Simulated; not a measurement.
**C6H4HfO: a spread of methods and bases**

Aim: run C6H4HfO under a spread of inputs, and see what each costs and gives.

Program: an electronic-structure code, Gaussian basis. Level of theory: the settings change from run to run. These are calculated values, not measurements.

## Step 1: The molecule

The geometry comes from an earlier relaxation with PBE0-D4 in a triple-zeta def2 set; it is a stationary point, not always the lowest conformer. Hf takes a core potential in def2 sets; no spin-orbit term is included.

SMILES `C#[C][Hf]([OH])([C]#C)[C]#C`, 12 atoms, charge 0, spin multiplicity 1.

Atoms are counted from 1 here; the program's logs count them from 0.

Bond lengths: C1–C2 1.215 Å, C1–H9 1.067 Å, C2–Hf3 2.183 Å, Hf3–O4 1.888 Å, Hf3–C5 2.183 Å, Hf3–C7 2.183 Å, O4–H10 0.952 Å, C5–C6 1.215 Å, C6–H11 1.067 Å, C7–C8 1.215 Å, C8–H12 1.067 Å. Angles: C2–C1–H9 179.9°, C1–C2–Hf3 178.1°, C2–Hf3–O4 109.0°, C2–Hf3–C5 109.9°, C2–Hf3–C7 109.9°, O4–Hf3–C5 109.0°, O4–Hf3–C7 109.0°, C5–Hf3–C7 109.9°, Hf3–O4–H10 180.0°, Hf3–C5–C6 178.1°, C5–C6–H11 179.9°, Hf3–C7–C8 178.1°, C7–C8–H12 179.9°.

## Step 2: r2SCAN50/def2-TZVPP

This run has multiplicity 3, atoms shaken by 0.03 Å, relativity set to scalar, the search for lower states set to light.

The input, in.yaml:

```yaml
crystal:
  periodic: [false, false, false]
  atoms:
    - {symbol: C, position_ang: [-2.630292, 1.870656, 0.630965]}
    - {symbol: C, position_ang: [-1.676029, 1.201121, 0.302452]}
    - {symbol: Hf, position_ang: [-0.137939, -0.096563, -0.426888]}
    - {symbol: O, position_ang: [-0.400285, -0.660938, -2.258690]}
    - {symbol: C, position_ang: [1.789357, 0.956682, -0.361871]}
    - {symbol: C, position_ang: [2.871262, 1.607835, -0.227440]}
    - {symbol: C, position_ang: [-0.024169, -1.923547, 0.846445]}
    - {symbol: C, position_ang: [0.139780, -2.896608, 1.544764]}
    - {symbol: H, position_ang: [-3.377155, 2.470880, 1.066362]}
    - {symbol: H, position_ang: [-0.557900, -0.887483, -3.135813]}
    - {symbol: H, position_ang: [3.753548, 2.109752, -0.133953]}
    - {symbol: H, position_ang: [0.227582, -3.740842, 2.145893]}
basis:
  gaussian: {orbitals: def2-TZVPP}
magnetization: {spin_polarized: true, initial_magnetization: 2}
hamiltonian: {xc: {name: r2SCAN50}, pseudopotentials: {relativity: scalar}}
scf: {lower_state_search: light}
output: {forces: true}
```

The run is started by

```
$ dft run in.yaml --threads 4 --pin off --events-out ev --progress --plain --max-ram 11315MiB
```

The program printed:

```text
Functional definition: r2SCAN50
  name "r2SCAN50"
  cite "Bursch, Neugebauer, Ehlert & Grimme, J. Chem. Phys. 156, 134105 (2022) doi:10.1063/5.0086040"
  cite "Furness, Kaplan, Ning, Perdew & Sun, J. Phys. Chem. Lett. 11, 8208 (2020) doi:10.1021/acs.jpclett.0c02405"
  cite "Furness, Kaplan, Ning, Perdew & Sun, J. Phys. Chem. Lett. 11, 9248 (2020) doi:10.1021/acs.jpclett.0c03077"
  parent r2scan
  parameter a = 0.5
  parameter k0 = 0.174
  parameter k1 = 0.065
  parameter a1 = 4.9479
  exchange = (1 - a)*r2scan_x(k0 = k0, k1 = k1, a1 = a1) + a*exact_x
  correlation = r2scan_c
2190 factors; their error is unknown
mean field evaluation 1: about -9619.0233 eV, gradient 5.4e1 eV
mean field evaluation 2: about -9608.6447 eV, gradient 7.0e1 eV
mean field evaluation 4: about -9631.6707 eV, gradient 5.3e0 eV
mean field evaluation 8: about -9632.0113 eV, gradient 3.8e-1 eV
mean field evaluation 16: about -9632.1105 eV, gradient 1.1e-1 eV
mean field evaluation 32: about -9632.1309 eV, gradient 2.0e-5 eV
mean field -9632.13092605 eV, -353.9742826395 hartree, gradient 1.2e-7 eV, S^2 2.014129; 4 other end points of the search recorded, 0 dependent functions left out
the calculation of the forces begins
reference -9632.13093679 eV, -353.9742830341 hartree; 31, 29 occupied and 298, 300 virtual orbitals, 2190 factors
Total energy: -9632.13093679 eV, -353.9742830341 hartree
Relativity: scalar
Atom 0 at    -2.630292     1.870656     0.630965 Å, force     0.905610    -0.453438     0.197182 eV/Å
Atom 1 at    -1.676029     1.201121     0.302452 Å, force    -1.137508     0.917567     0.196420 eV/Å
Atom 2 at    -0.137939    -0.096563    -0.426888 Å, force     0.743399    -1.419691    -1.448958 eV/Å
Atom 3 at    -0.400285    -0.660938    -2.258690 Å, force     0.369119     0.807279     2.419612 eV/Å
Atom 4 at     1.789357     0.956682    -0.361871 Å, force    -2.466378    -1.335885    -0.047217 eV/Å
Atom 5 at     2.871262     1.607835    -0.227440 Å, force     0.495050     0.350742    -0.010114 eV/Å
Atom 6 at    -0.024169    -1.923547     0.846445 Å, force     0.300133     0.066245     0.142126 eV/Å
Atom 7 at     0.139780    -2.896608     1.544764 Å, force    -0.336916     1.021432    -0.750376 eV/Å
Atom 8 at    -3.377155     2.470880     1.066362 Å, force    -0.338395     0.136025    -0.126920 eV/Å
Atom 9 at    -0.557900    -0.887483    -3.135813 Å, force    -0.250631    -0.316212    -1.210629 eV/Å
Atom 10 at     3.753548     2.109752    -0.133953 Å, force     1.586200     0.861760     0.190297 eV/Å
Atom 11 at     0.227582    -3.740842     2.145893 Å, force     0.130316    -0.635824     0.448576 eV/Å
Dipole moment:     0.388813     0.329081    -0.205293 e Å
```

It took 2.4 min on 4 threads of Arm Neoverse V2, shared host; peak memory 2.3 GiB.

Largest force 2.805 eV/Å, dipole 2.64 D, ⟨S²⟩ 2.014.

## Step 3: CAM-B3LYP/def2-TZVP

Set apart from the defaults: charge -1, multiplicity 2, restricted open-shell orbitals, atoms shaken by 0.03 Å, D3(BJ) dispersion, the search for lower states set to light.

The input, in.yaml:

```yaml
crystal:
  periodic: [false, false, false]
  atoms:
    - {symbol: C, position_ang: [-2.600935, 1.854624, 0.701503]}
    - {symbol: C, position_ang: [-1.717093, 1.116551, 0.272113]}
    - {symbol: Hf, position_ang: [-0.123096, -0.131165, -0.480389]}
    - {symbol: O, position_ang: [-0.392202, -0.549863, -2.246432]}
    - {symbol: C, position_ang: [1.777621, 0.997576, -0.321693]}
    - {symbol: C, position_ang: [2.870762, 1.586582, -0.327794]}
    - {symbol: C, position_ang: [0.043140, -1.916063, 0.859323]}
    - {symbol: C, position_ang: [0.073081, -2.886723, 1.564724]}
    - {symbol: H, position_ang: [-3.370419, 2.486975, 1.009186]}
    - {symbol: H, position_ang: [-0.579565, -0.925693, -3.145009]}
    - {symbol: H, position_ang: [3.745864, 2.126435, -0.191064]}
    - {symbol: H, position_ang: [0.139700, -3.751318, 2.233902]}
basis:
  gaussian: {orbitals: def2-TZVP}
total_charge: -1
magnetization: {spin_polarized: false, initial_magnetization: 1}
hamiltonian: {xc: {name: CAM-B3LYP}, dispersion: d3bj}
scf: {lower_state_search: light}
```

The command is unchanged.

The program printed:

```text
Functional definition: CAM-B3LYP
  name "CAM-B3LYP"
  cite "Yanai, Tew & Handy, Chem. Phys. Lett. 393, 51 (2004) doi:10.1016/j.cplett.2004.06.011"
  cite "Iikura, Tsuneda, Yanai & Hirao, J. Chem. Phys. 115, 3540 (2001) doi:10.1063/1.1383587"
  cite "Becke, Phys. Rev. A 38, 3098 (1988) doi:10.1103/PhysRevA.38.3098"
  cite "Lee, Yang & Parr, Phys. Rev. B 37, 785 (1988) doi:10.1103/PhysRevB.37.785"
  cite "Vosko, Wilk & Nusair, Can. J. Phys. 58, 1200 (1980) doi:10.1139/p80-159"
  parameter alpha = 0.19
  parameter beta = 0.46
  parameter omega = 0.33/bohr
  parameter ac = 0.81
  # Exact exchange under (alpha + beta erf(omega r))/r, Becke's under what is left of 1/r.
  exchange = (1 - alpha - beta)*b88_x + beta*b88_x_sr(omega) + alpha*exact_x + beta*exact_x_lr(omega)
  correlation = (1 - ac)*vwn5_c + ac*lyp_c
1780 factors; their error is unknown
447 factors; integrals over basis functions are off by at most 1.4e-5 eV
mean field evaluation 1: about -9622.7074 eV, gradient 7.4e1 eV
mean field evaluation 2: about -9612.7158 eV, gradient 1.0e2 eV
mean field evaluation 4: about -9635.6278 eV, gradient 1.0e1 eV
mean field evaluation 8: about -9635.8900 eV, gradient 3.6e-1 eV
mean field evaluation 16: about -9635.9031 eV, gradient 6.8e-3 eV
mean field evaluation 32: about -9622.7289 eV, gradient 7.4e1 eV
mean field evaluation 64: about -9634.0094 eV, gradient 5.6e0 eV
mean field -9635.90309341 eV, -354.1129072330 hartree, gradient 9.8e-6 eV, S^2 0.750000; 7 other end points of the search recorded, 0 dependent functions left out
reference -9635.90326403 eV, -354.1129135033 hartree; 31, 30 occupied and 250, 251 virtual orbitals, 1780 factors
Total energy: -9636.16940408 eV, -354.1226939698 hartree
```

It took 46 s on 4 threads of Arm Neoverse V2, shared host; peak memory 1.8 GiB.

## Step 4: wB97/def2-mTZVP

Options: charge -1, multiplicity 2.

The input, in.yaml:

```yaml
crystal:
  periodic: [false, false, false]
  atoms:
    - {symbol: C, position_ang: [-2.606327, 1.860735, 0.676343]}
    - {symbol: C, position_ang: [-1.714402, 1.149007, 0.257873]}
    - {symbol: Hf, position_ang: [-0.078457, -0.123172, -0.428175]}
    - {symbol: O, position_ang: [-0.406024, -0.635718, -2.215420]}
    - {symbol: C, position_ang: [1.805998, 0.975019, -0.337439]}
    - {symbol: C, position_ang: [2.849730, 1.591076, -0.246309]}
    - {symbol: C, position_ang: [0.043064, -1.914032, 0.814215]}
    - {symbol: C, position_ang: [0.117509, -2.887021, 1.538752]}
    - {symbol: H, position_ang: [-3.388714, 2.485809, 1.045303]}
    - {symbol: H, position_ang: [-0.571490, -0.893526, -3.116882]}
    - {symbol: H, position_ang: [3.765967, 2.132195, -0.164584]}
    - {symbol: H, position_ang: [0.183148, -3.740362, 2.176313]}
basis:
  gaussian: {orbitals: def2-mTZVP}
total_charge: -1
magnetization: {spin_polarized: true, initial_magnetization: 1}
hamiltonian: {xc: {name: wB97}}
output: {forces: true}
```

The command is unchanged.

The program printed:

```text
Functional definition: wB97
  name "wB97"
  cite "Chai & Head-Gordon, J. Chem. Phys. 128, 084106 (2008) doi:10.1063/1.2834918"
  cite "Becke, J. Chem. Phys. 107, 8554 (1997) doi:10.1063/1.475007"
  parameter omega = 0.4/bohr
  parameter cx1 = 1.13116
  parameter cx2 = -2.74915
  parameter cx3 = 12.0900
  parameter cx4 = -5.71642
  parameter css1 = -2.55352
  parameter css2 = 11.8926
  parameter css3 = -26.9452
  parameter css4 = 17.0927
  parameter cos1 = 3.99051
  parameter cos2 = -17.0066
  parameter cos3 = 1.07292
  parameter cos4 = 8.88211
  # The coefficients of nought are those of the uniform gas.
  exchange = spin_sum(e_x_unif_sr(omega)*poly(b97_u_x, 1, cx1, cx2, cx3, cx4)) + exact_x_lr(omega)
  correlation = spin_sum(e_c_pw_same_spin*poly(b97_u_same, 1, css1, css2, css3, css4))
      + integral(e_c_pw_opposite_spin*poly(b97_u_opposite, 1, cos1, cos2, cos3, cos4))
1760 factors; their error is unknown
587 factors; integrals over basis functions are off by at most 1.8e-5 eV
mean field evaluation 1: about -9629.3624 eV, gradient 4.3e1 eV
mean field evaluation 2: about -9631.1712 eV, gradient 4.3e1 eV
mean field evaluation 4: about -9638.2813 eV, gradient 3.0e0 eV
mean field evaluation 8: about -9638.3752 eV, gradient 4.1e-1 eV
mean field evaluation 16: about -9638.3358 eV, gradient 1.3e-2 eV
mean field evaluation 32: about -9638.3391 eV, gradient 8.0e-6 eV
mean field evaluation 64: about -9638.3390 eV, gradient 2.0e-6 eV
mean field -9638.33906792 eV, -354.2024276451 hartree, gradient 4.1e-6 eV, S^2 0.765131; 8 other end points of the search recorded, 0 dependent functions left out
the calculation of the forces begins
reference -9638.33905419 eV, -354.2024271405 hartree; 31, 30 occupied and 155, 156 virtual orbitals, 1760 factors
Total energy: -9638.33905419 eV, -354.2024271405 hartree
Atom 0 at    -2.606327     1.860735     0.676343 Å, force    -0.662114     0.663062     0.238963 eV/Å
Atom 1 at    -1.714402     1.149007     0.257873 Å, force    -0.039137    -0.355403     0.151818 eV/Å
Atom 2 at    -0.078457    -0.123172    -0.428175 Å, force     0.162893     0.232364     0.764330 eV/Å
Atom 3 at    -0.406024    -0.635718    -2.215420 Å, force    -0.439328    -0.604092    -1.936379 eV/Å
Atom 4 at     1.805998     0.975019    -0.337439 Å, force     0.893728     0.575163     0.342550 eV/Å
Atom 5 at     2.849730     1.591076    -0.246309 Å, force     0.269063     0.140916    -0.074372 eV/Å
Atom 6 at     0.043064    -1.914032     0.814215 Å, force    -0.342769     0.173611     0.056162 eV/Å
Atom 7 at     0.117509    -2.887021     1.538752 Å, force     0.179890    -0.804350     0.505480 eV/Å
Atom 8 at    -3.388714     2.485809     1.045303 Å, force    -0.046780     0.046374     0.020435 eV/Å
Atom 9 at    -0.571490    -0.893526    -3.116882 Å, force    -0.066415    -0.054693    -0.092879 eV/Å
Atom 10 at     3.765967     2.132195    -0.164584 Å, force     0.079172     0.042706    -0.014967 eV/Å
Atom 11 at     0.183148    -3.740362     2.176313 Å, force     0.011797    -0.055658     0.038860 eV/Å
Dipole moment:     0.188290    -0.014095    -0.673353 e Å
```

Run time: 2.4 min. Hardware: 4 threads of Arm Neoverse V2, shared host; peak memory 1.1 GiB.

Largest force 2.075 eV/Å, ⟨S²⟩ 0.765.

## Step 5: B2PLYP/def2-SVPD

in.yaml, as its differences from that of step 4:

```diff
@@ -16,6 +16,4 @@
 basis:
-  gaussian: {orbitals: def2-mTZVP}
-total_charge: -1
-magnetization: {spin_polarized: true, initial_magnetization: 1}
-hamiltonian: {xc: {name: wB97}}
+  gaussian: {orbitals: def2-SVPD}
+hamiltonian: {xc: {name: B2PLYP}}
 output: {forces: true}
```

The command is unchanged.

The program printed:

```text
Functional definition: B2PLYP
  name "B2PLYP"
  cite "Grimme, J. Chem. Phys. 124, 034108 (2006) doi:10.1063/1.2148954"
  cite "Becke, Phys. Rev. A 38, 3098 (1988) doi:10.1103/PhysRevA.38.3098"
  cite "Lee, Yang & Parr, Phys. Rev. B 37, 785 (1988) doi:10.1103/PhysRevB.37.785"
  parameter a = 0.53
  parameter c = 0.27
  exchange = (1 - a)*b88_x + a*exact_x
  correlation = (1 - c)*lyp_c + c*(mp2_os + mp2_ss)
2081 factors; integrals over basis functions are off by at most 9.7e-4 eV
mean field evaluation 1: about -9596.9041 eV, gradient 7.2e1 eV
mean field evaluation 2: about -9597.4321 eV, gradient 7.2e1 eV
mean field evaluation 4: about -9608.7251 eV, gradient 1.5e1 eV
mean field evaluation 8: about -9609.2459 eV, gradient 6.2e-1 eV
mean field evaluation 16: about -9609.2854 eV, gradient 5.0e-4 eV
mean field -9609.28544022 eV, -353.1347265203 hartree, gradient 5.7e-6 eV, S^2 0.000000; 0 other end points of the search recorded, 0 dependent functions left out
7 core orbitals not correlated: weight in the atoms' cores, before any rotation towards them, 1.000 or more for the frozen orbitals, at most 0.000 for the correlated occupied ones
reference -9609.28566835 eV, -353.1347349042 hartree; 23, 23 occupied and 180, 180 virtual orbitals, 2081 factors
second order -41.44738079 eV of doubles, -0.00000000 eV of singles
the calculation of the forces begins
Total energy: -9620.47646117 eV, -353.5459889547 hartree
Atom 0 at    -2.606327     1.860735     0.676343 Å, force    -1.205672     0.965182     0.573654 eV/Å
Atom 1 at    -1.714402     1.149007     0.257873 Å, force     1.245993    -1.001955    -0.603671 eV/Å
Atom 2 at    -0.078457    -0.123172    -0.428175 Å, force     0.103435     0.162039     0.564675 eV/Å
Atom 3 at    -0.406024    -0.635718    -2.215420 Å, force    -0.089552    -0.139874    -0.488294 eV/Å
Atom 4 at     1.805998     0.975019    -0.337439 Å, force    -1.464834    -0.867900    -0.145236 eV/Å
Atom 5 at     2.849730     1.591076    -0.246309 Å, force     1.413600     0.835613     0.130724 eV/Å
Atom 6 at     0.043064    -1.914032     0.814215 Å, force    -0.107405     1.357732    -1.032355 eV/Å
Atom 7 at     0.117509    -2.887021     1.538752 Å, force     0.102065    -1.314577     0.987887 eV/Å
Atom 8 at    -3.388714     2.485809     1.045303 Å, force    -0.197264     0.156986     0.091597 eV/Å
Atom 9 at    -0.571490    -0.893526    -3.116882 Å, force    -0.047129    -0.073895    -0.257353 eV/Å
Atom 10 at     3.765967     2.132195    -0.164584 Å, force     0.230479     0.135838     0.019234 eV/Å
Atom 11 at     0.183148    -3.740362     2.176313 Å, force     0.016285    -0.215190     0.159137 eV/Å
Dipole moment:    -0.039069    -0.060666    -0.212770 e Å
```

Run time: 21 s. Hardware: 4 threads of Arm Neoverse V2, shared host; peak memory 0.83 GiB.

Largest force 1.709 eV/Å, dipole 1.08 D.

## Step 6: B97M-V/x2c-TZVPPall

This run has unrestricted orbitals, atoms shaken by 0.15 Å, a point charge of 0.50 e beside it.

The input, in.yaml:

```yaml
crystal:
  periodic: [false, false, false]
  atoms:
    - {symbol: C, position_ang: [-2.807703, 1.855489, 0.764726]}
    - {symbol: C, position_ang: [-1.721606, 1.377765, 0.224330]}
    - {symbol: Hf, position_ang: [-0.084925, -0.139659, -0.441591]}
    - {symbol: O, position_ang: [-0.413460, -0.483486, -2.288542]}
    - {symbol: C, position_ang: [1.707031, 0.928343, -0.161570]}
    - {symbol: C, position_ang: [2.488718, 1.570735, -0.194892]}
    - {symbol: C, position_ang: [-0.226377, -2.123067, 0.944504]}
    - {symbol: C, position_ang: [0.156111, -2.866266, 1.348546]}
    - {symbol: H, position_ang: [-3.255259, 2.463486, 1.170191]}
    - {symbol: H, position_ang: [-0.522673, -0.534788, -3.066811]}
    - {symbol: H, position_ang: [3.672804, 2.150183, -0.126497]}
    - {symbol: H, position_ang: [0.435651, -3.970880, 1.801220]}
basis:
  gaussian: {orbitals: x2c-TZVPPall, point_charges: [{charge: 0.50, position_ang: [6.700, -0.289, -0.470]}]}
magnetization: {spin_polarized: true, initial_magnetization: 0}
hamiltonian: {xc: {name: B97M-V}}
output: {forces: true}
```

Same command.

The program printed:

```text
Functional definition: B97M-V
  name "B97M-V"
  cite "Mardirossian & Head-Gordon, J. Chem. Phys. 142, 074111 (2015) doi:10.1063/1.4907719"
  cite "Becke, J. Chem. Phys. 107, 8554 (1997) doi:10.1063/1.475007"
  cite "Vydrov & Van Voorhis, J. Chem. Phys. 133, 244103 (2010) doi:10.1063/1.3521275"
  # Of w^i u^j: cxij and so on, Table III.
  parameter cx00 = 1.000
  parameter cx01 = 1.308
  parameter cx02 = 1.901
  parameter cx10 = 0.416
  parameter cx11 = 3.070
  parameter css00 = 1.000
  parameter css02 = -1.855
  parameter css10 = -5.668
  parameter css32 = -20.497
  parameter css42 = -20.364
  parameter cos00 = 1.000
  parameter cos01 = 1.573
  parameter cos03 = -6.298
  parameter cos10 = 2.535
  parameter cos32 = -6.427
  parameter b = 6.0
  parameter c = 0.01
  gx(w, u) = cx00 + cx01*u + cx02*u^2 + (cx10 + cx11*u)*w
  gss(w, u) = css00 + css02*u^2 + css10*w + (css32*w^3 + css42*w^4)*u^2
  gos(w, u) = cos00 + cos01*u + cos03*u^3 + cos10*w + cos32*w^3*u^2
  exchange = spin_sum(e_x_unif_s*gx(b97_w, b97_u_x))
  correlation = spin_sum(e_c_pw_mod_same_spin*gss(b97_w, b97_u_same))
      + integral(e_c_pw_mod_opposite_spin*gos(b97_w_opposite, b97_u_opposite)) + vv10(b, c)
2262 factors; their error is unknown
mean field evaluation 1: about -418569.4524 eV, gradient 9.8e1 eV
mean field evaluation 2: about -418180.7172 eV, gradient 2.9e2 eV
mean field evaluation 4: about -418602.6431 eV, gradient 4.0e1 eV
mean field evaluation 8: about -418610.2812 eV, gradient 1.1e0 eV
mean field evaluation 16: about -418610.2618 eV, gradient 1.7e-3 eV
mean field -418610.26179277 eV, -15383.6433766578 hartree, gradient 2.9e-5 eV, S^2 0.000000; 0 other end points of the search recorded, 0 dependent functions left out
the calculation of the forces begins
reference -418610.26189470 eV, -15383.6433804038 hartree; 60, 60 occupied and 310, 310 virtual orbitals, 2262 factors
Total energy: -418610.26189470 eV, -15383.6433804038 hartree
Relativity: scalar
Atom 0 at    -2.807703     1.855489     0.764726 Å, force    14.306029   -12.418232    -9.870752 eV/Å
Atom 1 at    -1.721606     1.377765     0.224330 Å, force    -4.081287     0.528029     2.027519 eV/Å
Atom 2 at    -0.084925    -0.139659    -0.441591 Å, force    -3.535822    -0.969476     1.028350 eV/Å
Atom 3 at    -0.413460    -0.483486    -2.288542 Å, force     2.766186     1.184412    17.313238 eV/Å
Atom 4 at     1.707031     0.928343    -0.161570 Å, force   -28.220553   -22.925833     0.866852 eV/Å
Atom 5 at     2.488718     1.570735    -0.194892 Å, force    34.207401    25.219868    -0.519872 eV/Å
Atom 6 at    -0.226377    -2.123067     0.944504 Å, force   -26.899680    57.636922   -31.684247 eV/Å
Atom 7 at     0.156111    -2.866266     1.348546 Å, force    28.102520   -59.889643    31.586589 eV/Å
Atom 8 at    -3.255259     2.463486     1.170191 Å, force    -8.706642    10.526955     7.276260 eV/Å
Atom 9 at    -0.522673    -0.534788    -3.066811 Å, force    -2.321019    -1.082121   -16.225316 eV/Å
Atom 10 at     3.672804     2.150183    -0.126497 Å, force    -4.985330    -1.895257    -0.384903 eV/Å
Atom 11 at     0.435651    -3.970880     1.801220 Å, force    -0.631334     4.108010    -1.418526 eV/Å
Dipole moment:     0.247760     0.065823    -0.406579 e Å
```

Run time: 69 s. Hardware: 4 threads of Arm Neoverse V2, shared host; peak memory 1.3 GiB.

Largest force 73.309 eV/Å, dipole 2.31 D, ⟨S²⟩ 0.000.

## Step 7: PBE/def2-SVPD

Options: D3(BJ) dispersion.

The input, in.yaml:

```yaml
crystal:
  periodic: [false, false, false]
  atoms:
    - {symbol: C, position_ang: [-2.606327, 1.860735, 0.676343]}
    - {symbol: C, position_ang: [-1.714402, 1.149007, 0.257873]}
    - {symbol: Hf, position_ang: [-0.078457, -0.123172, -0.428175]}
    - {symbol: O, position_ang: [-0.406024, -0.635718, -2.215420]}
    - {symbol: C, position_ang: [1.805998, 0.975019, -0.337439]}
    - {symbol: C, position_ang: [2.849730, 1.591076, -0.246309]}
    - {symbol: C, position_ang: [0.043064, -1.914032, 0.814215]}
    - {symbol: C, position_ang: [0.117509, -2.887021, 1.538752]}
    - {symbol: H, position_ang: [-3.388714, 2.485809, 1.045303]}
    - {symbol: H, position_ang: [-0.571490, -0.893526, -3.116882]}
    - {symbol: H, position_ang: [3.765967, 2.132195, -0.164584]}
    - {symbol: H, position_ang: [0.183148, -3.740362, 2.176313]}
basis:
  gaussian: {orbitals: def2-SVPD}
hamiltonian: {xc: {name: PBE}, dispersion: d3bj}
```

Same command.

The program printed:

```text
Functional definition: PBE
  name "PBE"
  cite "Perdew, Burke & Ernzerhof, Phys. Rev. Lett. 77, 3865 (1996) doi:10.1103/PhysRevLett.77.3865"
  parent pbe
  parameter kappa = 0.804
  parameter beta = 0.06672455060314922
  exchange = pbe_x(kappa = kappa, mu = beta*pi^2/3)
  correlation = pbe_c(beta = beta)
1775 factors; their error is unknown
mean field evaluation 1: about -9597.8021 eV, gradient 9.9e1 eV
mean field evaluation 2: about -9441.6235 eV, gradient 2.7e2 eV
mean field evaluation 4: about -9612.1740 eV, gradient 6.1e1 eV
mean field evaluation 8: about -9622.0667 eV, gradient 2.8e-1 eV
mean field evaluation 16: about -9621.9621 eV, gradient 3.1e-3 eV
mean field -9621.96214019 eV, -353.6005866518 hartree, gradient 3.6e-5 eV, S^2 0.000000; 0 other end points of the search recorded, 0 dependent functions left out
reference -9621.96221379 eV, -353.6005893566 hartree; 30, 30 occupied and 180, 180 virtual orbitals, 1775 factors
Total energy: -9622.22880864 eV, -353.6103865366 hartree
```

Run time: 2.8 s. Hardware: 4 threads of Arm Neoverse V2, shared host.

(Continued in part 2 of 2.)
